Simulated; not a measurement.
**CH₃BO₂ (built from SMILES B.O=C=O): single points off equilibrium**

How do the functionals fare away from a minimum? The structure is a displaced guess of a reacting structure.

The runs use an electronic-structure code, Gaussian basis; single points in def2-TZVPP.

Correlated methods freeze the cores. B3LYP uses VWN-RPA correlation.

## 1. The starting structure

7 atoms, charge 0, spin multiplicity 1.

Atoms are counted from 1 here; the program's logs count them from 0.

Bond lengths: B1–H2 1.288 Å, B1–H3 1.172 Å, B1–H4 1.271 Å, B1–O5 1.591 Å, O5–C6 1.304 Å, C6–O7 1.160 Å. Angles: H2–B1–H3 112.2°, H2–B1–H4 109.4°, H2–B1–O5 94.9°, H3–B1–H4 120.3°, H3–B1–O5 105.0°, H4–B1–O5 112.0°, B1–O5–C6 80.1°, O5–C6–O7 149.5°.

Geometry (Å):

```
B    -0.3670   -0.6380   -0.3273
H     0.6772   -0.0080   -0.7402
H    -0.1136   -1.7229    0.0378
H    -1.3269   -0.4408   -1.1363
O    -0.5252    0.2191    1.0033
C     0.4809    0.8414    0.4539
O     1.2954    1.6653    0.5054
```

## 2. CCSD(T)/def2-TZVPP

The input, run/in.yaml:

```yaml
crystal:
  periodic: [false, false, false]
  atoms:
    - {symbol: B, position_ang: [-0.367000, -0.638000, -0.327300]}
    - {symbol: H, position_ang: [0.677200, -0.008000, -0.740200]}
    - {symbol: H, position_ang: [-0.113600, -1.722900, 0.037800]}
    - {symbol: H, position_ang: [-1.326900, -0.440800, -1.136300]}
    - {symbol: O, position_ang: [-0.525200, 0.219100, 1.003300]}
    - {symbol: C, position_ang: [0.480900, 0.841400, 0.453900]}
    - {symbol: O, position_ang: [1.295400, 1.665300, 0.505400]}
basis:
  gaussian: {orbitals: def2-TZVPP}
correlation: {method: ccsd_t}
output: {forces: true}
```

No record of the launch command was kept for these runs.

The program printed (excerpt; [...] marks lines left out):

```text
Functional definition: HF
  name "HF"
  cite "Fock, Z. Phys. 61, 126 (1930) doi:10.1007/BF01340294"
  parent pbe
[...]
1030 factors; integrals over basis functions are off by at most 1.0e-3 eV
[...]
mean field -5824.70844867 eV, -214.0540873594 hartree, gradient 3.4e-6 eV, S^2 0.000000; 0 other end points of the search recorded, 0 dependent functions left out
4 core orbitals not correlated: weight in the atoms' cores, before any rotation towards them, 1.000 or more for the frozen orbitals, at most 0.000 for the correlated occupied ones
reference -5824.70844867 eV, -214.0540873594 hartree; 11, 11 occupied and 151, 151 virtual orbitals, 1030 factors
second order -20.31023700 eV of doubles, -0.00000000 eV of singles
cycle   1  -19.76444095 eV  change    5.5e-1 eV  update   1.3e-1
[...]
cycle  11  -20.53323651 eV  change   -5.3e-6 eV  update   6.0e-6
perturbative correction -0.96671191 eV, -0.0355260074 hartree
[...]
working
Total energy: -5846.20839709 eV, -214.8441958907 hartree
Atom 0 at    -0.367000    -0.638000    -0.327300 Å, force    -2.241170    -0.247463    -0.616618 eV/Å
Atom 1 at     0.677200    -0.008000    -0.740200 Å, force     0.136482     0.287171     0.124599 eV/Å
Atom 2 at    -0.113600    -1.722900     0.037800 Å, force     0.501621    -0.477613    -0.323742 eV/Å
Atom 3 at    -1.326900    -0.440800    -1.136300 Å, force     1.332301    -0.080521     0.863832 eV/Å
Atom 4 at    -0.525200     0.219100     1.003300 Å, force     2.365599     2.157914    -1.393506 eV/Å
Atom 5 at     0.480900     0.841400     0.453900 Å, force    -2.655982    -2.462901     1.334492 eV/Å
Atom 6 at     1.295400     1.665300     0.505400 Å, force     0.561149     0.823414     0.010942 eV/Å
Dipole moment:     0.109892     0.029650    -0.071128 e Å
```

Wall time 1.7 min (4 threads, shared host); peak memory 2.8 GiB.

## 3. PBE0-D4/def2-TZVPP

run/in.yaml, as its differences from that of step 2:

```diff
@@ -12,3 +12,3 @@
   gaussian: {orbitals: def2-TZVPP}
-correlation: {method: ccsd_t}
-output: {forces: true}
+hamiltonian: {xc: pbe0, dispersion: d4}
+output: {forces: true, orbitals: {seedname: orbitals}}
```

The program printed (excerpt; [...] marks lines left out):

```text
Functional definition: PBE0
  name "PBE0"
  cite "Adamo & Barone, J. Chem. Phys. 110, 6158 (1999) doi:10.1063/1.478522"
  cite "Perdew, Burke & Ernzerhof, Phys. Rev. Lett. 77, 3865 (1996) doi:10.1103/PhysRevLett.77.3865"
[... 1 set-up line as earlier in the session ...]
[...]
828 factors; their error is unknown
[...]
mean field -5850.82673743 eV, -215.0139167676 hartree, gradient 1.2e-5 eV, S^2 0.000000; 0 other end points of the search recorded, 0 dependent functions left out
[...]
reference -5850.82676340 eV, -215.0139177220 hartree; 15, 15 occupied and 151, 151 virtual orbitals, 828 factors
Total energy: -5850.90254635 eV, -215.0167026942 hartree
Atom 0 at    -0.367000    -0.638000    -0.327300 Å, force    -2.179152     0.061670    -0.354102 eV/Å
Atom 1 at     0.677200    -0.008000    -0.740200 Å, force     0.176200     0.302110     0.097522 eV/Å
Atom 2 at    -0.113600    -1.722900     0.037800 Å, force     0.528413    -0.516217    -0.304146 eV/Å
Atom 3 at    -1.326900    -0.440800    -1.136300 Å, force     1.310884    -0.068768     0.829751 eV/Å
Atom 4 at    -0.525200     0.219100     1.003300 Å, force     2.822335     2.379083    -1.713957 eV/Å
Atom 5 at     0.480900     0.841400     0.453900 Å, force    -2.637337    -2.427731     1.429690 eV/Å
Atom 6 at     1.295400     1.665300     0.505400 Å, force    -0.021344     0.269853     0.015243 eV/Å
Dipole moment:     0.093537     0.007090    -0.080301 e Å
```

Wall time 1.4 s (4 threads, shared host); peak memory 0.27 GiB.

## 4. wB97M-V/def2-TZVPP

run/in.yaml, as its differences from that of step 3:

```diff
@@ -12,3 +12,3 @@
   gaussian: {orbitals: def2-TZVPP}
-hamiltonian: {xc: pbe0, dispersion: d4}
-output: {forces: true, orbitals: {seedname: orbitals}}
+hamiltonian: {xc: {name: wB97M-V}}
+output: {forces: true}
```

The log in run was not kept; the run's report gives a total energy of -5855.421749 eV.

Wall time 3.9 s (4 threads, shared host); peak memory 0.35 GiB.

## 5. r2SCAN-D4/def2-TZVPP

run/in.yaml, as its differences from that of step 4:

```diff
@@ -12,3 +12,3 @@
   gaussian: {orbitals: def2-TZVPP}
-hamiltonian: {xc: {name: wB97M-V}}
+hamiltonian: {xc: r2scan, dispersion: d4}
 output: {forces: true}
```

The log in run was not kept; the run's report gives a total energy of -5854.502307 eV.

It took 2.2 s on 4 threads, shared host; peak memory 0.17 GiB.

## 6. PBE-D4/def2-TZVPP

run/in.yaml, as its differences from that of step 5:

```diff
@@ -12,3 +12,3 @@
   gaussian: {orbitals: def2-TZVPP}
-hamiltonian: {xc: r2scan, dispersion: d4}
+hamiltonian: {xc: pbe, dispersion: d4}
 output: {forces: true}
```

The log in run was not kept; the run's report gives a total energy of -5851.059210 eV.

Run time: 1 s. Hardware: 4 threads, shared host; peak memory 0.15 GiB.

## 7. SPW92/def2-TZVPP

run/in.yaml, as its differences from that of step 6:

```diff
@@ -12,3 +12,3 @@
   gaussian: {orbitals: def2-TZVPP}
-hamiltonian: {xc: pbe, dispersion: d4}
+hamiltonian: {xc: lda}
 output: {forces: true}
```

The program printed (excerpt; [...] marks lines left out):

```text
Functional definition: SPW92
  name "SPW92"
  cite "Dirac, Proc. Camb. Phil. Soc. 26, 376 (1930) doi:10.1017/S0305004100016108"
  cite "Slater, Phys. Rev. 81, 385 (1951) doi:10.1103/PhysRev.81.385"
  cite "Perdew & Wang, Phys. Rev. B 45, 13244 (1992) doi:10.1103/PhysRevB.45.13244"
[...]
828 factors; their error is unknown
[...]
mean field -5810.92824401 eV, -213.5476741786 hartree, gradient 2.9e-5 eV, S^2 0.000000; 0 other end points of the search recorded, 0 dependent functions left out
[...]
reference -5810.92827712 eV, -213.5476753956 hartree; 15, 15 occupied and 151, 151 virtual orbitals, 828 factors
Total energy: -5810.92827712 eV, -213.5476753956 hartree
Atom 0 at    -0.367000    -0.638000    -0.327300 Å, force    -1.969352     0.383019    -0.245032 eV/Å
Atom 1 at     0.677200    -0.008000    -0.740200 Å, force     0.177874     0.207576     0.001997 eV/Å
Atom 2 at    -0.113600    -1.722900     0.037800 Å, force     0.555827    -0.685835    -0.200814 eV/Å
Atom 3 at    -1.326900    -0.440800    -1.136300 Å, force     1.144641    -0.039248     0.715330 eV/Å
Atom 4 at    -0.525200     0.219100     1.003300 Å, force     2.551919     2.147463    -1.577046 eV/Å
Atom 5 at     0.480900     0.841400     0.453900 Å, force    -2.940475    -2.801634     1.207021 eV/Å
Atom 6 at     1.295400     1.665300     0.505400 Å, force     0.479567     0.788659     0.098543 eV/Å
Dipole moment:     0.090161     0.009944    -0.074224 e Å
```

It took 0.7 s on 4 threads, shared host; peak memory 0.15 GiB.

## 8. B3LYP-D4/def2-TZVPP

run/in.yaml, as its differences from that of step 7:

```diff
@@ -12,3 +12,3 @@
   gaussian: {orbitals: def2-TZVPP}
-hamiltonian: {xc: lda}
+hamiltonian: {xc: {name: B3LYP}, dispersion: d4}
 output: {forces: true}
```

The log in run was not kept; the run's report gives a total energy of -5857.758424 eV.

Wall time 1.4 s (4 threads, shared host); peak memory 0.27 GiB.

## 9. The levels compared

| method | RMS force component (eV/Å) | RMS error against CCSD(T) (eV/Å) | angle to CCSD(T) forces (°) | dipole (D) |
| --- | --- | --- | --- | --- |
| CCSD(T) | 1.323 | reference | reference | 0.64 |
| PBE0-D4 | 1.373 | 0.238 | 9.9 | 0.59 |
| wB97M-V | 1.335 | 0.225 | 9.7 | 0.62 |
| r2SCAN-D4 | 1.343 | 0.088 | 3.7 | 0.54 |
| PBE-D4 | 1.331 | 0.261 | 11.3 | 0.54 |
| SPW92 | 1.367 | 0.223 | 9.4 | 0.56 |
| B3LYP-D4 | 1.327 | 0.156 | 6.8 | 0.60 |

Energy less the free neutral atoms in their ground states at the same level (atoms from separate runs):

Differences are taken before rounding.

| method | rung | energy less atoms (eV) | from CCSD(T) (eV) |
| --- | --- | --- | --- |
| SPW92 | LDA | -33.970 | -6.423 |
| PBE-D4 | GGA | -29.884 | -2.337 |
| r2SCAN-D4 | meta-GGA | -28.907 | -1.360 |
| PBE0-D4 | hybrid | -28.647 | -1.099 |
| B3LYP-D4 | hybrid | -28.470 | -0.922 |
| wB97M-V | range-separated hybrid | -28.574 | -1.027 |
| Hartree-Fock | wavefunction | -19.010 | +8.537 |
| MP2 | wavefunction | -28.627 | -1.080 |
| CCSD | wavefunction | -26.826 | +0.721 |
| CCSD(T) | wavefunction | -27.547 | 0 |

What each level took, beside its miss in the forces (shared host):

| method | time | RMS force error (eV/Å) |
| --- | --- | --- |
| CCSD(T) | 1.7 min | 0 |
| PBE0-D4 | 1.4 s | 0.238 |
| wB97M-V | 3.9 s | 0.225 |
| r2SCAN-D4 | 2.2 s | 0.088 |
| PBE-D4 | 1 s | 0.261 |
| SPW92 | 0.7 s | 0.223 |
| B3LYP-D4 | 1.4 s | 0.156 |

## 10. What came out

```
                                  quantity                                                                                          value
energy less free atoms, CCSD(T)/def2-TZVPP                                                                                     -27.547 eV
                       RMS force component                                                           1.323 to 1.373 eV/Å over the methods
                           RMS force error  PBE0-D4 0.238, wB97M-V 0.225, r2SCAN-D4 0.088, PBE-D4 0.261, SPW92 0.223, B3LYP-D4 0.156 eV/Å
                    HOMO and LUMO, PBE0-D4                                                                             -9.11 and -1.30 eV
                             T1 diagnostic                                                                                          0.018
```

In words: Against CCSD(T) the functionals' energies less atoms differ by -6.423 to -0.922 eV, PBE-D4 by -2.337 eV. The reference is not at the basis limit: in triple zeta CCSD(T) underbinds, which counts against methods that bind more; the gaps are no ranking. On forces the order runs from r2SCAN-D4 to PBE-D4. Frozen-core CCSD(T) forces in triple zeta carry basis errors of their own, and this is one geometry, so small gaps rank nothing.
